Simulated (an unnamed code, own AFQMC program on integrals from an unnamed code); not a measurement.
# C₄H₁₁AlS (singlet): AFQMC on the coupled-cluster ladder, def2-SVP

How near does AFQMC come to the top of the ladder for C₄H₁₁AlS (singlet)?

Program: unnamed code, Gaussian basis, and an in-house AFQMC program on its integrals; all values are calculated. Level of theory: def2-SVP, frozen cores. These are calculated values, not measurements.

The runs, in order: PBE (unrestricted); CCSD(T) on RHF; r2SCAN (unrestricted); PBE0 (unrestricted); CCSD(T) on RHF; B3LYP (unrestricted); MP2 on RHF; PBE (unrestricted); r2SCAN (unrestricted); wB97M-V (unrestricted); PBE0 (unrestricted); B3LYP (unrestricted); B2PLYP (unrestricted); wB97M-V (unrestricted); B2PLYP (unrestricted); Phaseless AFQMC, CISD trial on RHF; UHF.

1 further run of the same task is left out (it didn't finish).

### 1 What is computed

The geometry is a PBE0/def2-SVP stationary point (not a proven minimum).

17 atoms, charge 0, spin multiplicity 1.

Atoms are counted from 1 here; the program's logs count them from 0.

Bond lengths: C1–C2 1.527 Å, C1–H7 1.102 Å, C1–H8 1.102 Å, C1–H9 1.103 Å, C2–Al3 1.968 Å, C2–H10 1.107 Å, C2–H11 1.107 Å, Al3–S4 2.203 Å, Al3–C5 1.965 Å, S4–H12 1.352 Å, C5–C6 1.530 Å, C5–H13 1.106 Å, C5–H14 1.107 Å, C6–H15 1.103 Å, C6–H16 1.103 Å, C6–H17 1.103 Å. Angles: C2–C1–H7 111.9°, C2–C1–H8 111.9°, C2–C1–H9 112.4°, H7–C1–H8 106.8°, H7–C1–H9 106.8°, H8–C1–H9 106.8°, C1–C2–Al3 118.3°, C1–C2–H10 110.3°, C1–C2–H11 110.3°, Al3–C2–H10 106.4°, Al3–C2–H11 106.5°, H10–C2–H11 103.9°, C2–Al3–S4 119.8°, C2–Al3–C5 124.2°, S4–Al3–C5 116.0°, Al3–S4–H12 94.5°, Al3–C5–C6 116.6°, Al3–C5–H13 108.0° and more.

### 2 PBE (unrestricted)

in.yaml reads:

```yaml
crystal:
  periodic: [false, false, false]
  atoms:
    - {symbol: C, position_ang: [-1.219618, -2.289548, -0.807045]}
    - {symbol: C, position_ang: [-0.282737, -1.356720, -0.042261]}
    - {symbol: Al, position_ang: [-0.414570, 0.578530, -0.375630]}
    - {symbol: S, position_ang: [-1.880693, 1.341482, -1.831964]}
    - {symbol: C, position_ang: [0.683218, 1.932705, 0.531933]}
    - {symbol: C, position_ang: [1.884966, 1.418532, 1.327413]}
    - {symbol: H, position_ang: [-2.279493, -2.065959, -0.601780]}
    - {symbol: H, position_ang: [-1.081076, -2.206864, -1.897631]}
    - {symbol: H, position_ang: [-1.061758, -3.349201, -0.545752]}
    - {symbol: H, position_ang: [0.772823, -1.635416, -0.227344]}
    - {symbol: H, position_ang: [-0.407875, -1.496202, 1.049124]}
    - {symbol: H, position_ang: [-2.373978, 0.120621, -2.136909]}
    - {symbol: H, position_ang: [1.006590, 2.672698, -0.223543]}
    - {symbol: H, position_ang: [0.004200, 2.502774, 1.195436]}
    - {symbol: H, position_ang: [2.611830, 0.894991, 0.684506]}
    - {symbol: H, position_ang: [1.586202, 0.703860, 2.112119]}
    - {symbol: H, position_ang: [2.433070, 2.233117, 1.829628]}
basis:
  gaussian: {orbitals: def2-SVP}
magnetization: {spin_polarized: true, initial_magnetization: 0}
hamiltonian: {xc: {name: PBE}}
output: {orbitals: {seedname: orbitals}}
```

The run is started by

```
$ dft run in.yaml --threads 1 --pin off --events-out ev --progress --plain --max-ram 5632MiB --backend cpu
```

Standard output:

```text
Functional definition: PBE
  name "PBE"
  cite "Perdew, Burke & Ernzerhof, Phys. Rev. Lett. 77, 3865 (1996) doi:10.1103/PhysRevLett.77.3865"
  parent pbe
  parameter kappa = 0.804
  parameter beta = 0.06672455060314922
  exchange = pbe_x(kappa = kappa, mu = beta*pi^2/3)
  correlation = pbe_c(beta = beta)
1668 factors; their error is unknown
mean field evaluation 1: about -21718.4194 eV, gradient 6.1e1 eV
mean field evaluation 2: about -21681.4957 eV, gradient 9.8e1 eV
mean field evaluation 4: about -21737.7480 eV, gradient 7.5e0 eV
mean field evaluation 8: about -21738.1025 eV, gradient 1.6e-1 eV
mean field evaluation 16: about -21738.0194 eV, gradient 3.4e-4 eV
mean field -21738.01944904 eV, -798.8574801933 hartree, gradient 2.8e-5 eV, S^2 0.000000; 0 other end points of the search recorded, 0 dependent functions left out
reference -21738.01949043 eV, -798.8574817144 hartree; 32, 32 occupied and 115, 115 virtual orbitals, 1668 factors
Total energy: -21738.01949043 eV, -798.8574817144 hartree
```

Wall time 7 s (1 thread of AMD EPYC 7R13 (Zen 3), shared host); peak memory 0.68 GiB.

From the report: ⟨S²⟩ of the determinant 0.000 (pure singlet: 0.00).

### 3 CCSD(T) on RHF

Changes to in.yaml since step 2:

```diff
@@ -22,4 +22,3 @@
   gaussian: {orbitals: def2-SVP}
-magnetization: {spin_polarized: true, initial_magnetization: 0}
-hamiltonian: {xc: {name: PBE}}
-output: {orbitals: {seedname: orbitals}}
+magnetization: {spin_polarized: false}
+correlation: {method: ccsd_t, electrons: outside_noble_gas, hamiltonian_folder: ham}
```

The run is started by

```
$ dft run in.yaml --threads 1 --pin off --events-out ev --progress --plain --max-ram 16896MiB --backend cuda --devices 0, --max-vram 18GiB
```

Standard output, shortened:

```text
Functional definition: HF
  name "HF"
  cite "Fock, Z. Phys. 61, 126 (1930) doi:10.1007/BF01340294"
  parent pbe
[...]
1483 factors; integrals over basis functions are off by at most 1.1e-3 eV
[...]
mean field -21689.24939011 eV, -797.0652135853 hartree, gradient 2.5e-6 eV, S^2 0.000000; 0 other end points of the search recorded, 0 dependent functions left out
14 core orbitals not correlated: weight in the atoms' cores, before any rotation towards them, 1.000 or more for the frozen orbitals, at most 0.000 for the correlated occupied ones
reference -21689.24939011 eV, -797.0652135853 hartree; 18, 18 occupied and 115, 115 virtual orbitals, 1483 factors
second order -21.06164850 eV of doubles, -0.00000000 eV of singles
cycle   1  -22.61869077 eV  change    -1.6e0 eV  update   9.5e-2
[...]
cycle   8  -23.29988644 eV  change   -6.6e-6 eV  update   4.5e-5
perturbative correction -0.68547502 eV, -0.0251907423 hartree
Total energy: -21713.23475157 eV, -797.9466593609 hartree
```

Wall time 10 s (1 × NVIDIA H100 80GB HBM3 with 1 thread of AMD EPYC 7R13 (Zen 3), shared host); peak host memory 0.81 GiB.

From the report: correlation -23.9854 eV; T1 0.009; largest double amplitude 0.03.

This run also writes the integrals to the folder ham.

### 4 r2SCAN (unrestricted)

Changes to in.yaml since step 3:

```diff
@@ -22,3 +22,3 @@
   gaussian: {orbitals: def2-SVP}
-magnetization: {spin_polarized: false}
-correlation: {method: ccsd_t, electrons: outside_noble_gas, hamiltonian_folder: ham}
+magnetization: {spin_polarized: true, initial_magnetization: 0}
+hamiltonian: {xc: {name: r2SCAN}}
```

The run is started by

```
$ dft run in.yaml --threads 1 --pin off --events-out ev --progress --plain --max-ram 5632MiB --backend cpu
```

Standard output:

```text
Functional definition: r2SCAN
  name "r2SCAN"
  cite "Furness, Kaplan, Ning, Perdew & Sun, J. Phys. Chem. Lett. 11, 8208 (2020) doi:10.1021/acs.jpclett.0c02405"
  cite "Furness, Kaplan, Ning, Perdew & Sun, J. Phys. Chem. Lett. 11, 9248 (2020) doi:10.1021/acs.jpclett.0c03077"
  parent r2scan
  parameter k0 = 0.174
  parameter k1 = 0.065
  parameter a1 = 4.9479
  exchange = r2scan_x(k0 = k0, k1 = k1, a1 = a1)
  correlation = r2scan_c
1668 factors; their error is unknown
mean field evaluation 1: about -21732.9759 eV, gradient 5.5e1 eV
mean field evaluation 2: about -21715.9631 eV, gradient 7.6e1 eV
mean field evaluation 4: about -21748.6342 eV, gradient 3.9e0 eV
mean field evaluation 8: about -21748.7302 eV, gradient 7.7e-2 eV
mean field evaluation 16: about -21748.6457 eV, gradient 1.6e-4 eV
mean field -21748.64567814 eV, -799.2479869100 hartree, gradient 1.9e-5 eV, S^2 0.000000; 0 other end points of the search recorded, 0 dependent functions left out
reference -21748.64569269 eV, -799.2479874448 hartree; 32, 32 occupied and 115, 115 virtual orbitals, 1668 factors
Total energy: -21748.64569269 eV, -799.2479874448 hartree
```

It took 14 s on 1 thread of AMD EPYC 7R13 (Zen 3), shared host; peak memory 0.68 GiB.

From the report: ⟨S²⟩ of the determinant 0.000 (pure singlet: 0.00).

### 5 PBE0 (unrestricted)

Changes to in.yaml since step 4:

```diff
@@ -23,2 +23,3 @@
 magnetization: {spin_polarized: true, initial_magnetization: 0}
-hamiltonian: {xc: {name: r2SCAN}}
+hamiltonian: {xc: {name: PBE0}}
+output: {orbitals: {seedname: orbitals}}
```

Launched as before.

Standard output:

```text
Functional definition: PBE0
  name "PBE0"
  cite "Adamo & Barone, J. Chem. Phys. 110, 6158 (1999) doi:10.1063/1.478522"
  cite "Perdew, Burke & Ernzerhof, Phys. Rev. Lett. 77, 3865 (1996) doi:10.1103/PhysRevLett.77.3865"
  parent pbe
  parameter a = 0.25
  parameter kappa = 0.804
  parameter beta = 0.06672455060314922
  exchange = (1 - a)*pbe_x(kappa = kappa, mu = beta*pi^2/3) + a*exact_x
  correlation = pbe_c(beta = beta)
1483 factors; integrals over basis functions are off by at most 1.1e-3 eV
mean field evaluation 1: about -21728.9201 eV, gradient 4.7e1 eV
mean field evaluation 2: about -21723.7511 eV, gradient 5.6e1 eV
mean field evaluation 4: about -21740.3985 eV, gradient 1.7e0 eV
mean field evaluation 8: about -21740.6965 eV, gradient 1.3e-1 eV
mean field evaluation 16: about -21740.6966 eV, gradient 6.5e-5 eV
mean field -21740.69659209 eV, -798.9558633860 hartree, gradient 1.2e-5 eV, S^2 0.000000; 0 other end points of the search recorded, 0 dependent functions left out
reference -21740.69662464 eV, -798.9558645819 hartree; 32, 32 occupied and 115, 115 virtual orbitals, 1483 factors
Total energy: -21740.69662464 eV, -798.9558645819 hartree
```

Wall time 9 s (1 thread of AMD EPYC 7R13 (Zen 3), shared host); peak memory 0.68 GiB.

From the report: ⟨S²⟩ of the determinant 0.000 (pure singlet: 0.00).

### 6 CCSD(T) on RHF

Changes to in.yaml since step 5:

```diff
@@ -21,5 +21,4 @@
 basis:
-  gaussian: {orbitals: def2-SVP}
-magnetization: {spin_polarized: true, initial_magnetization: 0}
-hamiltonian: {xc: {name: PBE0}}
-output: {orbitals: {seedname: orbitals}}
+  gaussian: {orbitals: def2-TZVPP}
+magnetization: {spin_polarized: false}
+correlation: {method: ccsd_t, electrons: outside_noble_gas}
```

The run is started by

```
$ dft run in.yaml --threads 1 --pin off --events-out ev --progress --plain --max-ram 16896MiB --backend cuda --devices 0, --max-vram 18GiB
```

Standard output, shortened:

```text
Functional definition: HF
  name "HF"
  cite "Fock, Z. Phys. 61, 126 (1930) doi:10.1007/BF01340294"
  parent pbe
[...]
2074 factors; integrals over basis functions are off by at most 1.1e-3 eV
[...]
mean field -21699.92411996 eV, -797.4575026715 hartree, gradient 3.4e-6 eV, S^2 0.000000; 0 other end points of the search recorded, 0 dependent functions left out
14 core orbitals not correlated: weight in the atoms' cores, before any rotation towards them, 1.000 or more for the frozen orbitals, at most 0.000 for the correlated occupied ones
reference -21699.92411996 eV, -797.4575026715 hartree; 18, 18 occupied and 330, 330 virtual orbitals, 2074 factors
second order -26.27343776 eV of doubles, -0.00000000 eV of singles
cycle   1  -27.53863180 eV  change    -1.3e0 eV  update   1.0e-1
[...]
cycle   9  -28.28281427 eV  change    1.7e-7 eV  update   1.6e-5
perturbative correction -1.15561061 eV, -0.0424679064 hartree
Total energy: -21729.36254483 eV, -798.5393448317 hartree
```

Wall time 28 s (1 × NVIDIA H100 80GB HBM3 with 1 thread of AMD EPYC 7R13 (Zen 3), shared host); peak host memory 0.86 GiB.

From the report: correlation -29.4384 eV; T1 0.010; largest double amplitude 0.02.

### 7 B3LYP (unrestricted)

Changes to in.yaml since step 6:

```diff
@@ -21,4 +21,4 @@
 basis:
-  gaussian: {orbitals: def2-TZVPP}
-magnetization: {spin_polarized: false}
-correlation: {method: ccsd_t, electrons: outside_noble_gas}
+  gaussian: {orbitals: def2-SVP}
+magnetization: {spin_polarized: true, initial_magnetization: 0}
+hamiltonian: {xc: {name: B3LYP}}
```

The run is started by

```
$ dft run in.yaml --threads 1 --pin off --events-out ev --progress --plain --max-ram 5632MiB --backend cpu
```

Standard output, shortened:

```text
Functional definition: B3LYP
  name "B3LYP"
  cite "Stephens, Devlin, Chabalowski & Frisch, J. Phys. Chem. 98, 11623 (1994) doi:10.1021/j100096a001"
  cite "Becke, Phys. Rev. A 38, 3098 (1988) doi:10.1103/PhysRevA.38.3098"
  cite "Lee, Yang & Parr, Phys. Rev. B 37, 785 (1988) doi:10.1103/PhysRevB.37.785"
  cite "Vosko, Wilk & Nusair, Can. J. Phys. 58, 1200 (1980) doi:10.1139/p80-159"
[...]
1483 factors; integrals over basis functions are off by at most 1.1e-3 eV
[...]
mean field -21754.05904523 eV, -799.4469244812 hartree, gradient 1.0e-5 eV, S^2 0.000000; 0 other end points of the search recorded, 0 dependent functions left out
reference -21754.05932946 eV, -799.4469349268 hartree; 32, 32 occupied and 115, 115 virtual orbitals, 1483 factors
Total energy: -21754.05932946 eV, -799.4469349268 hartree
```

Wall time 9 s (1 thread of AMD EPYC 7R13 (Zen 3), shared host); peak memory 0.68 GiB.

From the report: ⟨S²⟩ of the determinant 0.000 (pure singlet: 0.00).

### 8 MP2 on RHF

Changes to in.yaml since step 7:

```diff
@@ -21,4 +21,4 @@
 basis:
-  gaussian: {orbitals: def2-SVP}
-magnetization: {spin_polarized: true, initial_magnetization: 0}
-hamiltonian: {xc: {name: B3LYP}}
+  gaussian: {orbitals: "def2-QZVPP.json"}
+magnetization: {spin_polarized: false}
+correlation: {method: mp2, electrons: outside_noble_gas}
```

The run is started by

```
$ dft run in.yaml --threads 1 --pin off --events-out ev --progress --plain --max-ram 16896MiB --backend cuda --devices 0, --max-vram 18GiB
```

Standard output:

```text
Functional definition: HF
  name "HF"
  cite "Fock, Z. Phys. 61, 126 (1930) doi:10.1007/BF01340294"
  parent pbe
  exchange = exact_x
  correlation = 0
4096 factors; integrals over basis functions are off by at most 9.4e-4 eV
mean field evaluation 1: about -21694.7854 eV, gradient 4.6e1 eV
mean field evaluation 2: about -21694.9184 eV, gradient 4.6e1 eV
mean field evaluation 4: about -21700.5354 eV, gradient 4.2e0 eV
mean field evaluation 8: about -21700.6193 eV, gradient 3.0e-1 eV
mean field -21700.61977443 eV, -797.4830675019 hartree, gradient 2.8e-6 eV, S^2 0.000000; 0 other end points of the search recorded, 0 dependent functions left out
14 core orbitals not correlated: weight in the atoms' cores, before any rotation towards them, 1.000 or more for the frozen orbitals, at most 0.000 for the correlated occupied ones
reference -21700.61977443 eV, -797.4830675019 hartree; 18, 18 occupied and 666, 666 virtual orbitals, 4096 factors
second order -28.06497456 eV of doubles, -0.00000000 eV of singles
Total energy: -21728.68474899 eV, -798.5144362939 hartree
```

It took 11 s on 1 × NVIDIA H100 80GB HBM3 with 1 thread of AMD EPYC 7R13 (Zen 3), shared host; peak host memory 1.3 GiB.

### 9 PBE (unrestricted)

Changes to in.yaml since step 8:

```diff
@@ -21,4 +21,5 @@
 basis:
-  gaussian: {orbitals: "def2-QZVPP.json"}
-magnetization: {spin_polarized: false}
-correlation: {method: mp2, electrons: outside_noble_gas}
+  gaussian: {orbitals: def2-TZVP}
+magnetization: {spin_polarized: true, initial_magnetization: 0}
+hamiltonian: {xc: {name: PBE}}
+output: {orbitals: {seedname: orbitals}}
```

The command is unchanged.

Standard output:

```text
Functional definition: PBE
  name "PBE"
  cite "Perdew, Burke & Ernzerhof, Phys. Rev. Lett. 77, 3865 (1996) doi:10.1103/PhysRevLett.77.3865"
  parent pbe
  parameter kappa = 0.804
  parameter beta = 0.06672455060314922
  exchange = pbe_x(kappa = kappa, mu = beta*pi^2/3)
  correlation = pbe_c(beta = beta)
1724 factors; their error is unknown
mean field evaluation 1: about -21723.3826 eV, gradient 7.3e1 eV
mean field evaluation 2: about -21665.9416 eV, gradient 1.2e2 eV
mean field evaluation 4: about -21748.0897 eV, gradient 1.3e1 eV
mean field evaluation 8: about -21748.9302 eV, gradient 2.7e-1 eV
mean field evaluation 16: about -21748.8811 eV, gradient 5.8e-3 eV
mean field -21748.88108458 eV, -799.2566379372 hartree, gradient 4.9e-6 eV, S^2 0.000000; 0 other end points of the search recorded, 0 dependent functions left out
reference -21748.88113851 eV, -799.2566399190 hartree; 32, 32 occupied and 232, 232 virtual orbitals, 1724 factors
Total energy: -21748.88113851 eV, -799.2566399190 hartree
```

Wall time 7 s (1 × NVIDIA H100 80GB HBM3 with 1 thread of AMD EPYC 7R13 (Zen 3), shared host); peak host memory 0.9 GiB.

From the report: ⟨S²⟩ of the determinant 0.000 (pure singlet: 0.00).

### 10 r2SCAN (unrestricted)

Changes to in.yaml since step 9:

```diff
@@ -23,3 +23,2 @@
 magnetization: {spin_polarized: true, initial_magnetization: 0}
-hamiltonian: {xc: {name: PBE}}
-output: {orbitals: {seedname: orbitals}}
+hamiltonian: {xc: {name: r2SCAN}}
```

Same command.

Standard output:

```text
Functional definition: r2SCAN
  name "r2SCAN"
  cite "Furness, Kaplan, Ning, Perdew & Sun, J. Phys. Chem. Lett. 11, 8208 (2020) doi:10.1021/acs.jpclett.0c02405"
  cite "Furness, Kaplan, Ning, Perdew & Sun, J. Phys. Chem. Lett. 11, 9248 (2020) doi:10.1021/acs.jpclett.0c03077"
  parent r2scan
  parameter k0 = 0.174
  parameter k1 = 0.065
  parameter a1 = 4.9479
  exchange = r2scan_x(k0 = k0, k1 = k1, a1 = a1)
  correlation = r2scan_c
1724 factors; their error is unknown
mean field evaluation 1: about -21738.6344 eV, gradient 6.6e1 eV
mean field evaluation 2: about -21712.4637 eV, gradient 9.2e1 eV
mean field evaluation 4: about -21759.2143 eV, gradient 6.4e0 eV
mean field evaluation 8: about -21759.4325 eV, gradient 1.7e-1 eV
mean field evaluation 16: about -21759.3823 eV, gradient 6.1e-4 eV
mean field -21759.38232296 eV, -799.6425513298 hartree, gradient 6.2e-5 eV, S^2 0.000000; 0 other end points of the search recorded, 0 dependent functions left out
reference -21759.38234084 eV, -799.6425519868 hartree; 32, 32 occupied and 232, 232 virtual orbitals, 1724 factors
Total energy: -21759.38234084 eV, -799.6425519868 hartree
```

It took 6.5 s on 1 × NVIDIA H100 80GB HBM3 with 1 thread of AMD EPYC 7R13 (Zen 3), shared host; peak host memory 0.98 GiB.

From the report: ⟨S²⟩ of the determinant 0.000 (pure singlet: 0.00).

### 11 wB97M-V (unrestricted)

Changes to in.yaml since step 10:

```diff
@@ -21,4 +21,5 @@
 basis:
-  gaussian: {orbitals: def2-TZVP}
+  gaussian: {orbitals: def2-SVP}
 magnetization: {spin_polarized: true, initial_magnetization: 0}
-hamiltonian: {xc: {name: r2SCAN}}
+hamiltonian: {xc: {name: wB97M-V}}
+output: {orbitals: {seedname: orbitals}}
```

The run is started by

```
$ dft run in.yaml --threads 1 --pin off --events-out ev --progress --plain --max-ram 5632MiB --backend cpu
```

Standard output, shortened:

```text
Functional definition: wB97M-V
  name "wB97M-V"
  cite "Mardirossian & Head-Gordon, J. Chem. Phys. 144, 214110 (2016) doi:10.1063/1.4952647"
  cite "Becke, J. Chem. Phys. 107, 8554 (1997) doi:10.1063/1.475007"
  cite "Vydrov & Van Voorhis, J. Chem. Phys. 133, 244103 (2010) doi:10.1063/1.3521275"
  # Of w^i u^j: cxij and so on, Table III.
[...]
  gx(w, u) = 1 - cx + cx01*u + cx10*w
  gss(w, u) = css00 + css04*u^4 + css10*w + css20*w^2 + css43*w^4*u^3
  gos(w, u) = cos00 + cos10*w + (cos20 + cos21*u)*w^2 + (cos60 + cos61*u)*w^6
[...]
      + integral(e_c_pw_mod_opposite_spin*gos(b97_w_opposite, b97_u_opposite)) + vv10(b, c)
1483 factors; integrals over basis functions are off by at most 1.1e-3 eV
455 factors; integrals over basis functions are off by at most 8.6e-6 eV
[...]
mean field -21748.95673224 eV, -799.2594179376 hartree, gradient 3.7e-5 eV, S^2 0.000000; 0 other end points of the search recorded, 0 dependent functions left out
reference -21748.95678472 eV, -799.2594198661 hartree; 32, 32 occupied and 115, 115 virtual orbitals, 1483 factors
Total energy: -21748.95678472 eV, -799.2594198661 hartree
```

It took 31 s on 1 thread of AMD EPYC 7R13 (Zen 3), shared host; peak memory 0.92 GiB.

From the report: ⟨S²⟩ of the determinant 0.000 (pure singlet: 0.00).

### 12 PBE0 (unrestricted)

Changes to in.yaml since step 11:

```diff
@@ -21,5 +21,5 @@
 basis:
-  gaussian: {orbitals: def2-SVP}
+  gaussian: {orbitals: def2-TZVP}
 magnetization: {spin_polarized: true, initial_magnetization: 0}
-hamiltonian: {xc: {name: wB97M-V}}
+hamiltonian: {xc: {name: PBE0}}
 output: {orbitals: {seedname: orbitals}}
```

The run is started by

```
$ dft run in.yaml --threads 1 --pin off --events-out ev --progress --plain --max-ram 16896MiB --backend cuda --devices 0, --max-vram 18GiB
```

Standard output:

```text
Functional definition: PBE0
  name "PBE0"
  cite "Adamo & Barone, J. Chem. Phys. 110, 6158 (1999) doi:10.1063/1.478522"
  cite "Perdew, Burke & Ernzerhof, Phys. Rev. Lett. 77, 3865 (1996) doi:10.1103/PhysRevLett.77.3865"
  parent pbe
  parameter a = 0.25
  parameter kappa = 0.804
  parameter beta = 0.06672455060314922
  exchange = (1 - a)*pbe_x(kappa = kappa, mu = beta*pi^2/3) + a*exact_x
  correlation = pbe_c(beta = beta)
1754 factors; their error is unknown
mean field evaluation 1: about -21735.9941 eV, gradient 5.7e1 eV
mean field evaluation 2: about -21726.9181 eV, gradient 6.8e1 eV
mean field evaluation 4: about -21751.2599 eV, gradient 3.0e0 eV
mean field evaluation 8: about -21751.3053 eV, gradient 3.8e-2 eV
mean field evaluation 16: about -21751.3190 eV, gradient 1.1e-4 eV
mean field -21751.31898644 eV, -799.3462291780 hartree, gradient 2.6e-5 eV, S^2 0.000000; 0 other end points of the search recorded, 0 dependent functions left out
reference -21751.31902582 eV, -799.3462306254 hartree; 32, 32 occupied and 232, 232 virtual orbitals, 1754 factors
Total energy: -21751.31902582 eV, -799.3462306254 hartree
```

Wall time 8.5 s (1 × NVIDIA H100 80GB HBM3 with 1 thread of AMD EPYC 7R13 (Zen 3), shared host); peak host memory 0.91 GiB.

From the report: ⟨S²⟩ of the determinant 0.000 (pure singlet: 0.00).

### 13 B3LYP (unrestricted)

Changes to in.yaml since step 12:

```diff
@@ -23,3 +23,2 @@
 magnetization: {spin_polarized: true, initial_magnetization: 0}
-hamiltonian: {xc: {name: PBE0}}
-output: {orbitals: {seedname: orbitals}}
+hamiltonian: {xc: {name: B3LYP}}
```

Launched as before.

Standard output, shortened:

```text
Functional definition: B3LYP
  name "B3LYP"
  cite "Stephens, Devlin, Chabalowski & Frisch, J. Phys. Chem. 98, 11623 (1994) doi:10.1021/j100096a001"
  cite "Becke, Phys. Rev. A 38, 3098 (1988) doi:10.1103/PhysRevA.38.3098"
  cite "Lee, Yang & Parr, Phys. Rev. B 37, 785 (1988) doi:10.1103/PhysRevB.37.785"
  cite "Vosko, Wilk & Nusair, Can. J. Phys. 58, 1200 (1980) doi:10.1139/p80-159"
[...]
1734 factors; their error is unknown
[...]
mean field -21765.04623951 eV, -799.8506964238 hartree, gradient 9.7e-6 eV, S^2 0.000000; 0 other end points of the search recorded, 0 dependent functions left out
reference -21765.04658761 eV, -799.8507092162 hartree; 32, 32 occupied and 232, 232 virtual orbitals, 1734 factors
Total energy: -21765.04658761 eV, -799.8507092162 hartree
```

Run time: 6 s. Hardware: 1 × NVIDIA H100 80GB HBM3 with 1 thread of AMD EPYC 7R13 (Zen 3), shared host; peak host memory 0.91 GiB.

From the report: ⟨S²⟩ of the determinant 0.000 (pure singlet: 0.00).

(Part 1 of 2 ends here.)
